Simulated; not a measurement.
# C₃H₈BGa: trial inputs and their diagnosis

3 inputs were typed for C₃H₈BGa. Each is run as it stands; the log then has to tell whether the result can be used.

The runs use an electronic-structure code, Gaussian basis; the settings change from run to run.

**1. The geometry**

The geometry comes from an earlier relaxation with PBE0-D4 in a triple-zeta def2 set; it is a stationary point, not always the lowest conformer.

SMILES `B[C](=C)[GaH][CH3]`, 13 atoms, charge 0, spin multiplicity 1.

Atoms are counted from 1 here; the program's logs count them from 0.

Bond lengths: B1–C2 1.476 Å, B1–H6 1.201 Å, B1–H7 1.201 Å, C2–C3 1.327 Å, C2–Ga4 2.041 Å, C3–H8 1.087 Å, C3–H9 1.089 Å, Ga4–C5 1.962 Å, Ga4–H10 1.572 Å, C5–H11 1.093 Å, C5–H12 1.093 Å, C5–H13 1.090 Å. Angles: C2–B1–H6 120.2°, C2–B1–H7 120.2°, H6–B1–H7 118.7°, B1–C2–C3 151.6°, B1–C2–Ga4 96.2°, C3–C2–Ga4 112.2°, C2–C3–H8 123.1°, C2–C3–H9 121.1°, H8–C3–H9 115.9°, C2–Ga4–C5 126.9°, C2–Ga4–H10 108.2°, C5–Ga4–H10 125.0°, Ga4–C5–H11 109.9°, Ga4–C5–H12 110.0°, Ga4–C5–H13 112.1°, H11–C5–H12 107.0°, H11–C5–H13 108.9°, H12–C5–H13 108.9°.

**2. Attempt 1**

File in.yaml:

```yaml
crystal:
  periodic: [false, false, false]
  atoms:
    - {symbol: B, position_ang: [-0.682478, -0.361663, 1.430600]}
    - {symbol: C, position_ang: [0.403622, -1.070555, 0.694562]}
    - {symbol: C, position_ang: [1.282864, -1.981743, 0.641095]}
    - {symbol: Ga, position_ang: [0.385262, 0.250973, -0.840393]}
    - {symbol: C, position_ang: [-0.800269, 1.793683, -1.085432]}
    - {symbol: H, position_ang: [-0.416894, 0.616600, 2.174919]}
    - {symbol: H, position_ang: [-1.848501, -0.549116, 1.249073]}
    - {symbol: H, position_ang: [1.879606, -2.035306, -0.279444]}
    - {symbol: H, position_ang: [1.384207, -2.744649, 1.350260]}
    - {symbol: H, position_ang: [1.392957, -0.269032, -1.922251]}
    - {symbol: H, position_ang: [-0.580558, 2.633257, -0.363550]}
    - {symbol: H, position_ang: [-1.864964, 1.477290, -1.015170]}
    - {symbol: H, position_ang: [-0.577146, 2.332680, -2.091864]}
basis:
  gaussian: {orbitals: 6-31G, fitting: {mean_field: def2-universal-jkfit}}
hamiltonian: {xc: {name: revPBE0}, dispersion: d3bjatm}
smearing: {width: 0.1}
output: {forces: true}
```

Command:

```
$ dft run in.yaml --threads 4 --pin off --events-out ev --progress --plain --max-ram 10444MiB
```

Log:

```text
Error: YAML parse error: error: line 20 column 1: unknown field `smearing`, expected one of crystal, accuracy, basis, kpoints, hamiltonian, magnetization, projection, total_charge, correlation, batch, efield, external_charges, scf, relax, neb, saddle, md, ramp, phonons, dielectric, real_time, elastic, magnetic_configurations, gw, evaluate, workflow, output, checkpoint, execution
  --> <input>:20:1
   |
18 |   gaussian: {orbitals: 6-31G, fitting: {mean_field: def2-universa…
19 | hamiltonian: {xc: {name: revPBE0}, dispersion: d3bjatm}
20 | smearing: {width: 0.1}
   | ^ unknown field `smearing`, expected one of crystal, accuracy, basis, kpoints, hamiltonian, magnetization, projection, total_charge, correlation, batch, efield, external_charges, scf, relax, neb, saddle, md, ramp, phonons, dielectric, real_time, elastic, magnetic_configurations, gw, evaluate, workflow, output, checkpoint, execution
21 | output: {forces: true}
   |
```

Wall time 0.05 s (4 threads of AMD EPYC 7B13, shared host).

Diagnosis: The program refused the input. The input holds a key that doesn't belong there. Its coordinates are also moved off the relaxed structure (shortest distance 1.05 Å, against 1.09 Å), and have to be restored too. To mend it, remove the key, or spell it as the input reference has it.

**3. Attempt 2**

File in.yaml:

```yaml
crystal:
  periodic: [false, false, false]
  atoms:
    - {symbol: B, position_ang: [-1.519324, -0.739700, 3.261365]}
    - {symbol: C, position_ang: [0.830022, -2.250362, 1.606225]}
    - {symbol: C, position_ang: [2.809170, -4.378222, 1.317381]}
    - {symbol: Ga, position_ang: [0.797793, 0.529487, -1.921077]}
    - {symbol: C, position_ang: [-1.721773, 3.990712, -2.466444]}
    - {symbol: H, position_ang: [-0.944702, 1.333054, 4.796281]}
    - {symbol: H, position_ang: [-4.057285, -1.287369, 2.769672]}
    - {symbol: H, position_ang: [4.229811, -4.587843, -0.595135]}
    - {symbol: H, position_ang: [3.097523, -6.036855, 3.020877]}
    - {symbol: H, position_ang: [3.173829, -0.567586, -4.180864]}
    - {symbol: H, position_ang: [-1.337793, 5.568408, -0.691954]}
    - {symbol: H, position_ang: [-4.036919, 3.351023, -2.348042]}
    - {symbol: H, position_ang: [-1.320373, 5.075255, -4.568264]}
basis:
  gaussian: {orbitals: def2-TZVP, final_grid: {core_spheres: 5, valence_spheres: 4, degree: 11}}
hamiltonian: {xc: {name: RPBE}}
output: {forces: true}
```

Same command.

Log, shortened:

```text
Functional definition: RPBE
  name "RPBE"
  cite "Hammer, Hansen & Nørskov, Phys. Rev. B 59, 7413 (1999) doi:10.1103/PhysRevB.59.7413"
  cite "Perdew, Burke & Ernzerhof, Phys. Rev. Lett. 77, 3865 (1996) doi:10.1103/PhysRevLett.77.3865"
[...]
1429 factors; their error is unknown
[...]
mean field -56247.63432907 eV, -2067.0624355774 hartree, gradient 2.5e-6 eV, S^2 0.000000; 20 other end points of the search recorded, 0 dependent functions left out
[...]
reference -56247.63443816 eV, -2067.0624395865 hartree; 31, 31 occupied and 189, 189 virtual orbitals, 1429 factors
Total energy: -56247.63443816 eV, -2067.0624395865 hartree
Atom 0 at    -1.519324    -0.739700     3.261365 Å, force    -0.388553     0.393290     0.237456 eV/Å
Atom 1 at     0.830022    -2.250362     1.606225 Å, force     0.182312    -0.455597    -0.042683 eV/Å
[...]
Atom 3 at     0.797793     0.529487    -1.921077 Å, force     0.410672    -0.132184    -0.402817 eV/Å
Atom 4 at    -1.721773     3.990712    -2.466444 Å, force    -1.017243     1.309627    -0.118848 eV/Å
Atom 5 at    -0.944702     1.333054     4.796281 Å, force    -0.297684    -1.056584    -0.780211 eV/Å
Atom 6 at    -4.057285    -1.287369     2.769672 Å, force     1.279192     0.269728     0.234673 eV/Å
Atom 7 at     4.229811    -4.587843    -0.595135 Å, force    -1.136837     0.090367     1.467107 eV/Å
Atom 8 at     3.097523    -6.036855     3.020877 Å, force    -0.189888     1.215306    -1.400121 eV/Å
Atom 9 at     3.173829    -0.567586    -4.180864 Å, force    -0.473113     0.213939     0.445381 eV/Å
Atom 10 at    -1.337793     5.568408    -0.691954 Å, force    -0.318273    -1.187236    -1.374613 eV/Å
Atom 11 at    -4.036919     3.351023    -2.348042 Å, force     1.770974     0.527833    -0.095403 eV/Å
Atom 12 at    -1.320373     5.075255    -4.568264 Å, force    -0.333118    -0.809197     1.627283 eV/Å
Dipole moment:     0.422015    -0.401818    -0.147917 e Å
```

Run time: 20 s. Hardware: 4 threads of AMD EPYC 7B13, shared host.

What is wrong: It ended without an error, which proves nothing about the input. The geometry is stretched to more than twice its size. The shortest distance is 2.39 Å (C3–H8), against 1.09 Å in the relaxed molecule. Its energy is no property of the relaxed molecule. Fix: use the relaxed coordinates.

**4. Attempt 3**

File in.yaml:

```yaml
crystal:
  periodic: [false, false, false]
  atoms:
    - {symbol: B, position_ang: [-0.690602, -0.336227, 1.482439]}
    - {symbol: C, position_ang: [0.377283, -1.022892, 0.730102]}
    - {symbol: C, position_ang: [1.276895, -1.990101, 0.598810]}
    - {symbol: Ga, position_ang: [0.362633, 0.240676, -0.873217]}
    - {symbol: C, position_ang: [-0.782624, 1.813960, -1.121111]}
    - {symbol: H, position_ang: [-0.429410, 0.605934, 2.180128]}
    - {symbol: H, position_ang: [-1.844220, -0.585168, 1.258942]}
    - {symbol: H, position_ang: [1.922642, -2.085383, -0.270516]}
    - {symbol: H, position_ang: [1.407965, -2.744025, 1.373126]}
    - {symbol: H, position_ang: [1.442650, -0.257994, -1.900393]}
    - {symbol: H, position_ang: [-0.608088, 2.531094, -0.314524]}
    - {symbol: H, position_ang: [-1.834963, 1.523192, -1.067292]}
    - {symbol: H, position_ang: [-0.600169, 2.306934, -2.076484]}
basis:
  gaussian: {orbitals: def2-TZVPD, fitting: {mean_field: def2-universal-jkfit}}
total_charge: 4
hamiltonian: {xc: {name: BLYP}, dispersion: d4}
```

Same command.

Log, shortened:

```text
Functional definition: BLYP
  name "BLYP"
  cite "Becke, Phys. Rev. A 38, 3098 (1988) doi:10.1103/PhysRevA.38.3098"
  cite "Lee, Yang & Parr, Phys. Rev. B 37, 785 (1988) doi:10.1103/PhysRevB.37.785"
[...]
710 factors; integrals over basis functions are off by at most 6.1e-1 eV
[...]
mean field -56224.34561813 eV, -2066.2065912361 hartree, gradient 8.6e-6 eV, S^2 0.000000; 4 other end points of the search recorded, 0 dependent functions left out
reference -56224.34597575 eV, -2066.2066043785 hartree; 29, 29 occupied and 245, 245 virtual orbitals, 710 factors
Total energy: -56224.73842935 eV, -2066.2210267823 hartree
```

Run time: 11 s. Hardware: 4 threads of AMD EPYC 7B13, shared host.

What is wrong: It ended without an error, which proves nothing about the input. The charge is far from anything that the molecule holds. It asks for charge +4; the species has 0. Its energy belongs to another ion. Fix: type the charge that the molecule really has.

**5. Summary**

```csv
attempt,level,ended,cause,time
1,revPBE0/6-31G,refused,the input holds a key that doesn't belong there,0.05 s
2,RPBE/def2-TZVP,converged,the geometry is stretched to more than twice its size,20 s
3,BLYP/def2-TZVPD,converged,the charge is far from anything that the molecule holds,11 s
```

**Reading.** 1 refused, 2 converged. A refusal costs next to no computing time. The dangerous case is the input that converges on a wrong geometry, charge, spin, basis or grid: often only a look at the input shows it.
